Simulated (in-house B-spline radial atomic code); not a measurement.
**La⁵⁺: density, ELF and screening along the radius**

How do the shells of La⁵⁺ show in real space, and how much do the settings move them?

Method: several methods, spin-polarised, as named in each step; spherical all-electron atom at the radial basis limit. Code: in-house B-spline radial atomic code version 1.

### Step 1. The system

* element: lanthanum (Z = 57)
* charge: +5
* electrons: 52
* configuration: [Kr] 4d10 5s2 5p4
* nucleus: point (non-relativistic runs) or finite (X2C runs)

The outer shells:

[Kr] 4d10 5s2 5p4
```
[Kr] core
4d [↑↓][↑↓][↑↓][↑↓][↑↓]
5s [↑↓]
5p [↑↓][↑ ][↑ ]
```

Where spins are not typed, each open shell is filled with up spins first.

### Step 2. Hartree-Fock, X2C, [Kr] 4d10 5s2 5p4

The run's settings:

```ini
Z = 57
electrons = 52.0
configuration = [Kr] 4d10 5s2 5p4
hamiltonian = x2c
method = hf
spin_polarised = True
nucleus = fermi
rms_radius = 4.855
mass_number = 139
atomic_mass = 138.906362927
speed_of_light = 137.035999084
```

Command:

```sh
> python run_scf.py task.json out
```

The settings of every run stand in task.json; they run in order.

Main fields of the result record, rounded:

```text
{
  "status": "converged",
  "scf [iteration, energy, orbital gradient]": [
    [1, -8465.12662258, 0.87],
    [2, -8480.26265409, 0.47],
    [3, -8483.67637436, 0.132],
    [4, -8483.9834567, 0.0422],
    [5, -8484.01242055, 0.0153],
    [6, -8484.01711959, 0.00139],
    [7, -8484.01714576, 0.000483],
    [8, -8484.01714817, 3.68e-05],
    [9, -8484.01714818, 6.33e-06],
    [10, -8484.01714818, 4.57e-07]
  ],
  "energy [hartree]": {"total": -8484.01714818, "kinetic": 9083.47315965, "nuclear": -20548.9361582, "coulomb": 3182.33332393, "exact_exchange": -200.887473598},
  "orbitals [hartree, bohr; first row names the columns]": [
    ["name", "occ", "eps", "<r>", "<r^2>", "<1/r>", "r_max"],
    ["1s up", 1.0, -1439.6002, 0.024412, 0.00081922, 65.618, 0.015307],
    ["1s down", 1.0, -1439.5888, 0.024412, 0.00081921, 65.618, 0.015306],
    ["2s up", 1.0, -234.81081, 0.10673, 0.013507, 15.037, 0.090717],
    ["2s down", 1.0, -234.80506, 0.10673, 0.013506, 15.037, 0.090717],
    ["2p up", 3.0, -210.61137, 0.093929, 0.010788, 13.635, 0.072782],
    ["2p down", 3.0, -210.59988, 0.093932, 0.010788, 13.634, 0.072785],
    ["3s up", 1.0, -53.467016, 0.28356, 0.092007, 5.3671, 0.25977],
    ["3s down", 1.0, -53.454825, 0.28355, 0.092002, 5.3667, 0.25979],
    ["3p up", 3.0, -45.534479, 0.28168, 0.092069, 4.9574, 0.25429],
    ["3p down", 3.0, -45.517167, 0.28173, 0.0921, 4.9562, 0.25434],
    ["3d up", 5.0, -34.038063, 0.25909, 0.079083, 4.6579, 0.20997],
    ["3d down", 5.0, -34.030048, 0.25907, 0.079074, 4.658, 0.20998],
    ["4s up", 1.0, -13.071208, 0.65289, 0.48017, 2.1803, 0.60734],
    ["4s down", 1.0, -13.040551, 0.65329, 0.4806, 2.1775, 0.60781],
    ["4p up", 3.0, -10.377153, 0.69066, 0.5413, 1.9882, 0.63388],
    ["4p down", 3.0, -10.341884, 0.69187, 0.54306, 1.9832, 0.63488],
    ["4d up", 5.0, -6.3295691, 0.76579, 0.67791, 1.718, 0.67176],
    ["4d down", 5.0, -6.3074678, 0.76253, 0.67098, 1.7233, 0.67163],
    ["5s up", 1.0, -3.6595333, 1.5079, 2.5311, 0.87523, 1.3925],
    ["5s down", 1.0, -3.3996836, 1.5068, 2.5326, 0.8796, 1.3865],
    ["5p up", 3.0, -2.8309457, 1.6701, 3.1126, 0.77798, 1.5319],
    ["5p down", 1.0, -2.7092442, 1.6827, 3.1668, 0.77443, 1.5352]
  ],
  "sum_r [bohr^k]": {"-1": 368.512, "1": 28.47698, "2": 30.14735},
  "specific_mass_shift [hartree m_e]": -2844.42,
  "radius_at_0.001 [bohr]": 3.219,
  "radius_enclosing_fraction [bohr]": {"0.5": 0.3568, "0.9": 1.282, "0.99": 2.366},
  "slater [hartree]": {
    "F0(5s up,5s up)": 0.5958,
    "F0(5s up,5s down)": 0.59601,
    "F0(5s up,5p up)": 0.56398,
    "G1(5s up,5p up)": 0.3866,
    "F0(5s up,5p down)": 0.56164,
    "F0(5s down,5s down)": 0.59623,
    "F0(5s down,5p up)": 0.56409,
    "F0(5s down,5p down)": 0.56175,
    "G1(5s down,5p down)": 0.38259,
    "F0(5p up,5p up)": 0.53803,
    "F2(5p up,5p up)": 0.2957,
    "F0(5p up,5p down)": 0.536,
    "F2(5p up,5p down)": 0.29391,
    "F0(5p down,5p down)": 0.53401,
    "F2(5p down,5p down)": 0.29216
  }
}
```

It took 0.18 s on 1 thread, shared host.

radius_at_0.001 is where the density falls to 0.001 electrons per bohr³.

The record's radial tables, every 2nd point:

```
r (bohr)  4πr²n (1/bohr)        ELF  screened charge r·V (e)  reduced gradient s  4πr²(n↑−n↓)
 0.00421           29.05     0.9989                    55.48              0.6099    0.0001244
 0.00636           45.52     0.9976                    54.75              0.5867    0.0006301
 0.00963           63.63     0.9922                    53.71              0.6076     0.002600
  0.0146           75.16     0.9598                    52.24              0.6726     0.009366
  0.0220           72.38     0.7388                    50.29              0.7399      0.02823
  0.0333           64.95     0.3340                    47.65              0.5843      0.06738
  0.0504           78.68     0.4876                    44.12              0.2881       0.1041
  0.0763           98.04     0.7497                    39.64              0.3774      0.05895
   0.115           79.07     0.4616                    34.44              0.5048    -0.009476
   0.175           76.60     0.4704                    28.38              0.2171       0.1633
   0.264           75.68     0.7579                    22.25              0.4449      0.09664
   0.399           31.75     0.2041                    16.83              0.5747       0.1399
   0.604           34.55     0.7297                    11.70              0.2600       0.3826
   0.914           18.12     0.5109                    8.006              0.7182      0.06236
    1.38           7.106     0.4259                    6.023              0.5901        1.634
    2.09           2.598     0.7782                    5.143               1.335       0.9449
    3.17          0.1513     0.1271                    5.004               5.625      0.05760
    4.79       0.0006120  0.0001332                    5.000               51.08    0.0002088
```

### Step 3. RPBE, X2C, [Kr] 4d10 5s2 5p4

Changes to the settings of step 2:

```diff
@@ -4,3 +4,3 @@
 hamiltonian = x2c
-method = hf
+method = rpbe,pbe
 spin_polarised = True
```

Result record:

```text
{
  "status": "converged",
  "scf [iteration, energy, orbital gradient]": [
    [1, -8468.19318042, 0.863],
    [2, -8479.79021891, 0.597],
    [3, -8486.69700327, 0.128],
    [4, -8487.04322001, 0.0377],
    [5, -8487.05548593, 0.0151],
    [6, -8487.0601459, 0.00285],
    [7, -8487.0602295, 0.000154],
    [8, -8487.06022958, 1.85e-05],
    [9, -8487.06022958, 9.19e-07],
    [10, -8487.06022958, 3.1e-08]
  ],
  "energy [hartree]": {"total": -8487.06022958, "kinetic": 9085.52506675, "nuclear": -20552.2108278, "coulomb": 3183.79992281, "xc": -204.174391302},
  "orbitals [hartree, bohr; first row names the columns]": [
    ["name", "occ", "eps", "<r>"],
    ["1s up", 1.0, -1422.98, 0.024417],
    ["1s down", 1.0, -1422.9747, 0.024417],
    ["2s up", 1.0, -228.21234, 0.10686],
    ["2s down", 1.0, -228.20974, 0.10686],
    ["2p up", 3.0, -204.95165, 0.093895],
    ["2p down", 3.0, -204.94694, 0.093896],
    ["3s up", 1.0, -50.380148, 0.28481],
    ["3s down", 1.0, -50.37577, 0.2848],
    ["3p up", 3.0, -42.928716, 0.28275],
    ["3p down", 3.0, -42.923605, 0.28274],
    ["3d up", 5.0, -32.121543, 0.25992],
    ["3d down", 5.0, -32.116614, 0.25991],
    ["4s up", 1.0, -11.732294, 0.65366],
    ["4s down", 1.0, -11.722841, 0.65363],
    ["4p up", 3.0, -9.3008978, 0.69182],
    ["4p down", 3.0, -9.2912677, 0.69147],
    ["4d up", 5.0, -5.7572835, 0.76481],
    ["4d down", 5.0, -5.7442016, 0.7628],
    ["5s up", 1.0, -3.261468, 1.4917],
    ["5s down", 1.0, -3.1816927, 1.489],
    ["5p up", 3.0, -2.5990939, 1.6602],
    ["5p down", 1.0, -2.5168356, 1.6666]
  ],
  "sum_r [bohr^k]": {"-1": 368.5803, "1": 28.41425, "2": 29.9262}
}
```

Run time: 0.13 s. Hardware: 1 thread, shared host.

Fields along the radius, from the same record (one point in 4):

```
r (bohr)  4πr²n (1/bohr)     ELF  screened charge r·V (e)  reduced gradient s  4πr²(n↑−n↓)
 0.00420           29.00  0.9989                    55.49              0.6111     -0.00004
 0.00959           63.46  0.9923                    53.72              0.6077     0.002243
  0.0219           72.47  0.7429                    50.32              0.7393      0.02755
  0.0502           78.44  0.4839                    44.16              0.2898       0.1028
   0.115           79.14  0.4624                    34.44              0.5036    -0.004250
   0.262           76.19  0.7569                    22.35              0.4371       0.1032
   0.600           34.52  0.7210                    11.75              0.2569       0.4028
    1.37           7.267  0.4252                    6.028              0.5900        1.611
    3.14          0.1598  0.1328                    5.004               5.410      0.06301
```

### Step 4. BLYP, X2C, [Kr] 4d10 5s2 5p4

Changes to the settings of step 3:

```diff
@@ -4,3 +4,3 @@
 hamiltonian = x2c
-method = rpbe,pbe
+method = b88,lyp
 spin_polarised = True
```

Result record:

```text
{
  "status": "converged",
  "scf [iteration, energy, orbital gradient]": [
    [1, -8468.55042841, 0.861],
    [2, -8479.96401054, 0.616],
    [3, -8487.04155342, 0.124],
    [4, -8487.38481415, 0.0316],
    [5, -8487.39607428, 0.0144],
    [6, -8487.4006042, 0.00288],
    [7, -8487.40068724, 7.26e-05],
    [8, -8487.40068728, 1.12e-05],
    [9, -8487.40068728, 4.67e-07]
  ],
  "energy [hartree]": {"total": -8487.40068728, "kinetic": 9086.06063348, "nuclear": -20552.7409883, "coulomb": 3183.79013782, "xc": -204.510470244},
  "orbitals [hartree, bohr; first row names the columns]": [
    ["name", "occ", "eps", "<r>"],
    ["1s up", 1.0, -1423.1053, 0.024418],
    ["1s down", 1.0, -1423.0998, 0.024418],
    ["2s up", 1.0, -228.22416, 0.10686],
    ["2s down", 1.0, -228.22137, 0.10686],
    ["2p up", 3.0, -205.0004, 0.093883],
    ["2p down", 3.0, -204.99567, 0.093884],
    ["3s up", 1.0, -50.365866, 0.28492],
    ["3s down", 1.0, -50.361244, 0.28491],
    ["3p up", 3.0, -42.925709, 0.28282],
    ["3p down", 3.0, -42.920429, 0.28282],
    ["3d up", 5.0, -32.119588, 0.25996],
    ["3d down", 5.0, -32.114514, 0.25995],
    ["4s up", 1.0, -11.716189, 0.65368],
    ["4s down", 1.0, -11.705845, 0.65362],
    ["4p up", 3.0, -9.2877001, 0.69191],
    ["4p down", 3.0, -9.2770391, 0.69157],
    ["4d up", 5.0, -5.7479428, 0.765],
    ["4d down", 5.0, -5.7342088, 0.76327],
    ["5s up", 1.0, -3.2534079, 1.4907],
    ["5s down", 1.0, -3.1851951, 1.4887],
    ["5p up", 3.0, -2.5898616, 1.6622],
    ["5p down", 1.0, -2.5199682, 1.6679]
  ],
  "sum_r [bohr^k]": {"-1": 368.5879, "1": 28.42507, "2": 29.97209}
}
```

It took 0.12 s on 1 thread, shared host.

Fields along the radius, from the same record (one point in 4):

```
r (bohr)  4πr²n (1/bohr)     ELF  screened charge r·V (e)  reduced gradient s  4πr²(n↑−n↓)
 0.00420           29.00  0.9989                    55.49              0.6111      0.00001
 0.00960           63.49  0.9922                    53.72              0.6078     0.002351
  0.0219           72.48  0.7428                    50.32              0.7390      0.02779
  0.0502           78.46  0.4840                    44.16              0.2900       0.1036
   0.115           79.16  0.4624                    34.44              0.5033    -0.003743
   0.262           76.14  0.7566                    22.35              0.4372       0.1044
   0.600           34.48  0.7207                    11.76              0.2580       0.4071
    1.37           7.269  0.4257                    6.030              0.5964        1.602
    3.14          0.1621  0.1350                    5.004               5.389      0.06478
```

### Step 5. Hartree-Fock, non-rel., [Kr] 4d10 5s2 5p3 6f1

The run's settings:

```ini
Z = 57
electrons = 52.0
configuration = [Kr] 4d10 5s2 5p3 6f1
hamiltonian = nr
method = hf
spin_polarised = True
```

Result record:

```text
{
  "status": "converged",
  "scf [iteration, energy, orbital gradient]": [
    [1, -8189.81812594, 0.908],
    [2, -8209.50945327, 0.464],
    [3, -8213.39506452, 0.152],
    [4, -8213.77496813, 0.0523],
    [5, -8213.8155113, 0.0163],
    [6, -8213.82097252, 0.00181],
    [7, -8213.82100675, 0.000453],
    [8, -8213.82100903, 4.26e-05],
    [9, -8213.82100905, 6.76e-06],
    [10, -8213.82100905, 4.33e-07]
  ],
  "energy [hartree]": {"total": -8213.82100905, "kinetic": 8213.82095381, "nuclear": -19326.9143406, "coulomb": 3091.70979001, "exact_exchange": -192.437412298},
  "orbitals [hartree, bohr; first row names the columns]": [
    ["name", "occ", "eps", "<r>"],
    ["1s up", 1.0, -1374.6312, 0.026644],
    ["1s down", 1.0, -1374.6141, 0.026644],
    ["2s up", 1.0, -218.60079, 0.11409],
    ["2s down", 1.0, -218.59141, 0.11409],
    ["2p up", 3.0, -206.23732, 0.097166],
    ["2p down", 3.0, -206.22003, 0.097171],
    ["3s up", 1.0, -50.148279, 0.29825],
    ["3s down", 1.0, -50.128623, 0.29822],
    ["3p up", 3.0, -44.765815, 0.28861],
    ["3p down", 3.0, -44.737908, 0.28868],
    ["3d up", 5.0, -34.859713, 0.25963],
    ["3d down", 5.0, -34.845516, 0.25961],
    ["4s up", 1.0, -12.620603, 0.68044],
    ["4s down", 1.0, -12.572616, 0.68082],
    ["4p up", 3.0, -10.532179, 0.70256],
    ["4p down", 3.0, -10.474777, 0.70394],
    ["4d up", 5.0, -6.8150434, 0.76101],
    ["4d down", 5.0, -6.7788457, 0.7571],
    ["5s up", 1.0, -3.8244903, 1.539],
    ["5s down", 1.0, -3.4283437, 1.5429],
    ["5p up", 3.0, -3.101611, 1.6572],
    ["6f up", 1.0, -0.68364834, 5.5873]
  ],
  "sum_r [bohr^k]": {"-1": 339.0687, "1": 32.60102, "2": 62.67554}
}
```

Wall time 0.13 s (1 thread, shared host).

Fields along the radius, from the same record (one point in 4):

```
r (bohr)  4πr²n (1/bohr)       ELF  screened charge r·V (e)  reduced gradient s  4πr²(n↑−n↓)
 0.00571           28.07    0.9982                    55.10              0.4479    0.0004593
  0.0145           67.82    0.9741                    52.48              0.5967      0.01009
  0.0367           64.05    0.3322                    47.18              0.5531       0.1066
  0.0930           93.74    0.7053                    37.51              0.4360      0.03116
   0.236           82.13    0.7326                    24.16              0.3239       0.2952
   0.598           34.31    0.7085                    12.14              0.2318       0.7188
    1.52           5.448    0.5512                    6.254              0.6720        2.685
    3.84         0.01582   0.00000                    5.305               4.121      0.01362
    9.73         0.01637  0.001702                    5.001               9.161      0.01637
```

### Step 6. r2SCAN, non-rel., [Kr] 4d10 5s1 5p5

The run's settings:

```ini
Z = 57
electrons = 52.0
configuration = [Kr] 4d10 5s1 5p5
hamiltonian = nr
method = r2scan
spin_polarised = True
```

Result record:

```text
{
  "status": "converged",
  "scf [iteration, energy, orbital gradient]": [
    [1, -8217.86184952, 0.1],
    [2, -8217.87088351, 0.00303],
    [3, -8217.87098339, 0.000922],
    [4, -8217.87098905, 0.00041],
    [5, -8217.87099016, 5.91e-05],
    [6, -8217.8709902, 2.72e-05],
    [7, -8217.87099022, 3.38e-06],
    [8, -8217.87099022, 6.35e-07],
    [9, -8217.87099022, 1.95e-08]
  ],
  "energy [hartree]": {"total": -8217.87099022, "kinetic": 8215.27407921, "nuclear": -19346.2821546, "coulomb": 3108.52751721, "xc": -195.390432075},
  "orbitals [hartree, bohr; first row names the columns]": [
    ["name", "occ", "eps", "<r>"],
    ["1s up", 1.0, -1361.159, 0.026651],
    ["1s down", 1.0, -1361.1515, 0.026651],
    ["2s up", 1.0, -213.01634, 0.11419],
    ["2s down", 1.0, -213.01412, 0.11419],
    ["2p up", 3.0, -201.21515, 0.097135],
    ["2p down", 3.0, -201.21018, 0.097136],
    ["3s up", 1.0, -47.349729, 0.29913],
    ["3s down", 1.0, -47.345027, 0.29912],
    ["3p up", 3.0, -42.268916, 0.28934],
    ["3p down", 3.0, -42.262798, 0.28933],
    ["3d up", 5.0, -32.841982, 0.26045],
    ["3d down", 5.0, -32.835674, 0.26044],
    ["4s up", 1.0, -11.199789, 0.68273],
    ["4s down", 1.0, -11.186056, 0.68283],
    ["4p up", 3.0, -9.2989727, 0.70449],
    ["4p down", 3.0, -9.2846793, 0.70415],
    ["4d up", 5.0, -5.9844071, 0.76109],
    ["4d down", 5.0, -5.9660233, 0.75877],
    ["5s up", 1.0, -3.1863056, 1.5492],
    ["5p up", 3.0, -2.6175861, 1.674],
    ["5p down", 2.0, -2.5145633, 1.6938]
  ],
  "sum_r [bohr^k]": {"-1": 339.4085, "1": 28.95291, "2": 31.25163}
}
```

Run time: 0.11 s. Hardware: 1 thread, shared host.

Meta-GGA runs start from a PBE run whose iterations are not counted.

The record's radial tables, every 4th point:

```
r (bohr)  4πr²n (1/bohr)     ELF  screened charge r·V (e)  reduced gradient s  4πr²(n↑−n↓)
 0.00421           18.08  0.9989                    55.59              0.4243     0.007705
 0.00965           51.37  0.9939                    53.87              0.5138      0.02078
  0.0221           71.46  0.8203                    50.49              0.6958      0.02436
  0.0506           73.63  0.4261                    44.36              0.3046      0.07634
   0.116           81.49  0.5054                    34.57              0.4907     0.002765
   0.265           75.71  0.7550                    22.40              0.4276       0.1497
   0.607           34.54  0.7248                    11.77              0.2473       0.4502
    1.39           6.803  0.3702                    6.083              0.5564        1.798
    3.18          0.1711  0.1234                    5.004               5.384      0.03334
```

### Step 7. The runs side by side

| run | total energy (hartree) | highest level (eV) | radius holding 50 / 90 / 99 % (bohr) | radius at n = 0.001 (bohr) | ELF minima on the full grid (bohr) |
| --- | --- | --- | --- | --- | --- |
| Hartree-Fock, X2C, [Kr] 4d10 5s2 5p4 | -8484.0171 | -73.722 | 0.357 / 1.28 / 2.37 | 3.22 | 0.033, 0.14, 0.40, 1.1 |
| RPBE, X2C, [Kr] 4d10 5s2 5p4 | -8487.0602 | -68.487 | 0.357 / 1.28 / 2.35 | 3.21 | 0.041, 0.14, 0.40, 1.1 |
| BLYP, X2C, [Kr] 4d10 5s2 5p4 | -8487.4007 | -68.572 | 0.357 / 1.28 / 2.35 | 3.21 | 0.041, 0.14, 0.40, 1.1 |
| Hartree-Fock, non-rel., [Kr] 4d10 5s2 5p3 6f1 | -8213.8210 | -18.603 | 0.362 / 1.31 / 5.79 | 3.20 | 0.037, 0.15, 0.47, 1.2, 3.8 |
| r2SCAN, non-rel., [Kr] 4d10 5s1 5p5 | -8217.8710 | -68.425 | 0.363 / 1.31 / 2.42 | 3.26 | 0.041, 0.14, 0.40, 1.1 |

In the first run ELF has 4 minima on the grid, which mark the borders between shells. On the record's full grid the screened charge (r times the electrostatic potential) falls from 56.9 near the nucleus to 5.00 at 5.9 bohr; far out it tends to the net charge, 5. The radius that holds 99 % of the electrons runs from 2.35 bohr (RPBE, X2C, [Kr] 4d10 5s2 5p4) to 5.79 bohr (Hartree-Fock, non-rel., [Kr] 4d10 5s2 5p3 6f1). The grid is coarse (about 23 % a step), so the places of minima are rough. For X2C runs ELF uses the non-relativistic kinetic energy density, and the fields carry no picture-change correction.
